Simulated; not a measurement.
Program: an electronic-structure code.

The input (input.yaml):

```yaml
crystal:
  lattice:
    - [7.439, 0.0, 0.0]
    - [0.0, 7.439, 0.0]
    - [0.0, 0.0, 19.509125]
  atoms:
    - { symbol: Zr, position: [0.0, 0.5, 0.0512581] }
    - { symbol: Zr, position: [0.75, 0.25, 0.1465853] }
    - { symbol: V, position: [0.125, 0.125, 0.0989217] }
    - { symbol: V, position: [0.875, 0.375, 0.289576] }
    - { symbol: V, position: [0.875, 0.125, 0.3849032] }
    - { symbol: V, position: [0.125, 0.375, 0.1942488] }
    - { symbol: Zr, position: [0.5, 0.0, 0.0512581] }
    - { symbol: Zr, position: [0.25, 0.75, 0.1465853] }
    - { symbol: V, position: [0.625, 0.625, 0.0989217] }
    - { symbol: V, position: [0.375, 0.875, 0.289576] }
    - { symbol: V, position: [0.375, 0.625, 0.3849032] }
    - { symbol: V, position: [0.625, 0.875, 0.1942488] }
    - { symbol: Zr, position: [0.0, 0.0, 0.2419124] }
    - { symbol: Zr, position: [0.75, 0.75, 0.3372396] }
    - { symbol: V, position: [0.125, 0.625, 0.289576] }
    - { symbol: V, position: [0.875, 0.875, 0.0989217] }
    - { symbol: V, position: [0.875, 0.625, 0.1942488] }
    - { symbol: V, position: [0.125, 0.875, 0.3849032] }
    - { symbol: Zr, position: [0.5, 0.5, 0.2419124] }
    - { symbol: Zr, position: [0.25, 0.25, 0.3372396] }
    - { symbol: V, position: [0.625, 0.125, 0.289576] }
    - { symbol: V, position: [0.375, 0.375, 0.0989217] }
    - { symbol: V, position: [0.375, 0.125, 0.1942488] }
    - { symbol: V, position: [0.625, 0.375, 0.3849032] }
    - { symbol: H, position: [0.1929432, 0.54765, 0.6171158] }
    - { symbol: H, position: [0.2445894, 0.6389012, 0.6171158] }
basis:
  ecutwfc: 420.0
kpoints:
  mp_grid: { grid: [2, 2, 1] }
hamiltonian:
  xc: pbe
scf:
  occupations: { method: fermi_dirac, width: 0.1 }
  lower_state_search: "off"
  max_iter: 99
md:
  timestep: 50.0
  n_steps: 25
  ensemble: nve
  initial_velocities: zero
  seed: 227960
  initial_site_velocities:
    - { site: 24, velocity: [0.028124, 0.0, -0.033517] }
    - { site: 25, velocity: [0.028124, 0.0, -0.033517] }
  constraints: [{ sites: [0, 2, 6, 8, 15, 21] }]
```

Run as:

```bash
$ dft run input.yaml --threads 4 --pin off --max-ram 10240MiB --backend cpu --events-out ev --progress --plain --runs-dir out
```

Question: What happens when this is run, and what is wrong with the input?

Answer: The time step is many times too long. The program accepted the input, but its numbers aren't properties of this system. The calculation hadn't finished when its time ran out.

```
md step     0: t =     0.00 fs  T =    77.4 K  F+E_penalty+E_count = -80084.09115266 eV  E_kin = 0.199996 eV  conserved = -80083.89115713 eV  (11 SCF iters)
md step     1: t =    50.00 fs  T =  6139.4 K  F+E_penalty+E_count = -80080.25694744 eV  E_kin = 15.871517 eV  conserved = -80064.38543030 eV  (24 SCF iters)
md step     2: t =   100.00 fs  T = 1598326.2 K  F+E_penalty+E_count = -80063.60270734 eV  E_kin = 4131.992805 eV  conserved = -75931.60990208 eV  (14 SCF iters)
md step     3: t =   150.00 fs  T = 31666987588.1 K  F+E_penalty+E_count = -72012.68393483 eV  E_kin = 81865495.636472 eV  conserved = 81793482.95253746 eV  (20 SCF iters)
```

Timing: the PBE dynamics run behind this (26 atoms in its input) was stopped at its time limit after 4.2 min of wall time on 4 threads of Intel Xeon Platinum 8259CL (Skylake/Cascade Lake), with a peak memory of 4.1 GiB. The host was shared, so the time is rough. The program was a development build.
